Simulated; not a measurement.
**PbS (Cmcm): scan of the energy under strain in Python**

What does a strain cost in PbS (Cmcm)? Aim: a scan of the energy under strain, for PbS (Cmcm), run from a script.

Computed with an electronic-structure code, driven from Python. Level of theory: DFT PBEsol+D3(BJ) with three-body term, plane waves, PAW.

## Step 1: The structure

Symmetry: Cmcm, No. 63, orthorhombic system. The conventional cell has a = 4.160 Å, b = 11.983 Å, c = 4.279 Å, α = 90.00°, β = 90.00°, γ = 90.00°. Around Pb (site symmetry m2m) lie 5 S at 2.69 to 2.99 Å. S (site symmetry m2m) has 5 Pb at 2.69 to 2.99 Å as nearest neighbours.

The script holds or builds the structure itself.

## Step 2: The script

File strain.py:

```python
import warnings

import dft as az
import matplotlib.pyplot as plt
import numpy as np

vectors0 = np.array([
    [2.07995, -5.9913, 0.0],
    [2.07995, 5.9913, 0.0],
    [0.0, 0.0, 4.27932],
])
sites = [
    ("Pb", [0.86944, 0.13056, 0.75]),
    ("Pb", [0.13056, 0.86944, 0.25]),
    ("S", [0.6452, 0.3548, 0.75]),
    ("S", [0.3548, 0.6452, 0.25]),
]


def make_crystal(cell):
    crystal = az.Crystal(lattice=az.Lattice.of(cell))
    for symbol, position in sites:
        crystal = crystal.atom(symbol, position)
    return crystal

warnings.simplefilter("ignore", az.DeckWarning)

values = np.linspace(-0.02, 0.02, 7)
energies = []
for d in values:
    strain = np.diag([0, 0, d])
    cell = vectors0 @ (np.eye(3) + strain)
    job = (
        make_crystal(cell).calculation()
        .functional("pbesol", dispersion="d3bjatm")
        .occupations("fermi_dirac", width=0.02)
        .basis(520)
        .kpoints(6, 6, 6)
        .stress()
    )
    r = job.run(threads=1).report
    energies.append(r["free_energy_ev"] / len(sites))
    s = r["stress_gpa"]
    print(f"d = {d:+.4f}  stress xx yy zz xy (GPa, compression positive): {s[0][0]:8.3f} {s[1][1]:8.3f} {s[2][2]:8.3f} {s[0][1]:8.3f}")
energies = np.array(energies)

for value, e in zip(values, energies):
    print(f"strain {value:7.3f}   E - Emin = {1000 * (e - energies.min()):9.3f} meV/atom")
plt.figure(figsize=(4.5, 3))
plt.plot(values, 1000 * (energies - energies.min()), "o-")
plt.xlabel("strain")
plt.ylabel("meV/atom")
plt.tight_layout()
plt.savefig("strain.png", dpi=100)
curvature = 2 * np.polyfit(values, energies, 3)[1]
volume = abs(np.linalg.det(vectors0)) / len(sites)
print(f"d2E/dd2 over the volume: {curvature / volume * 160.21766:.1f} GPa")
```

## Step 3: Running it

The run is started by

```bash
python strain.py
```

What it wrote:

```text
d = -0.0200  stress xx yy zz xy (GPa, compression positive):   -2.793   -2.936   -2.234    0.000
d = -0.0133  stress xx yy zz xy (GPa, compression positive):   -3.130   -3.040   -2.828    0.000
d = -0.0067  stress xx yy zz xy (GPa, compression positive):   -3.444   -3.144   -3.400    0.000
d = +0.0000  stress xx yy zz xy (GPa, compression positive):   -3.738   -3.246   -3.950    0.000
d = +0.0067  stress xx yy zz xy (GPa, compression positive):   -4.012   -3.346   -4.477    0.000
d = +0.0133  stress xx yy zz xy (GPa, compression positive):   -4.265   -3.446   -4.982    0.000
d = +0.0200  stress xx yy zz xy (GPa, compression positive):   -4.498   -3.543   -5.463    0.000
strain  -0.020   E - Emin =     0.000 meV/atom
strain  -0.013   E - Emin =     2.811 meV/atom
strain  -0.007   E - Emin =     6.268 meV/atom
strain   0.000   E - Emin =    10.347 meV/atom
strain   0.007   E - Emin =    15.026 meV/atom
strain   0.013   E - Emin =    20.275 meV/atom
strain   0.020   E - Emin =    26.071 meV/atom
d2E/dd2 over the volume: 80.8 GPa
```

Run time: 54 s. Hardware: 1 thread of Arm Neoverse V1, shared host; peak memory 0.57 GiB.

## Step 4: Run by run

One row for each of the 7 runs:

```tsv
run	strain	energy from run 1 (meV/atom)	pressure (GPa)	SCF cycles	CPU time (s)
1	-0.020	0.00	-2.65	6	7.4
2	-0.013	2.81	-3.00	6	7.2
3	-0.007	6.27	-3.33	6	7.2
4	0.000	10.35	-3.64	6	7.2
5	0.007	15.03	-3.95	6	7.8
6	0.013	20.28	-4.23	6	7.6
7	0.020	26.07	-4.50	6	7.7
```

## Step 5: Outcome

| quantity | value |
| --- | --- |
| curvature under the strain | 80.8 GPa |
| runs compared | 7 |
| range of energy | 26.07 meV/atom |
| lowest point, strain | -0.020 |

In words: Against the unstrained cell the energy per atom changes by -10.35 meV at one end of the scan and +15.72 meV at the other, and its second derivative over the volume is 80.8 GPa. The minimum lies outside the range, as the cell stands under stress. Caveats:
- The curvature belongs to this strain pattern and to the cell's stress; it equals a single elastic constant only for simple patterns.
- Spin-orbit coupling, which matters for elements this heavy, is left out.
- This cell is a computed structure, which may not be the phase found in nature.
- The ions keep their fractional positions (clamped ions).
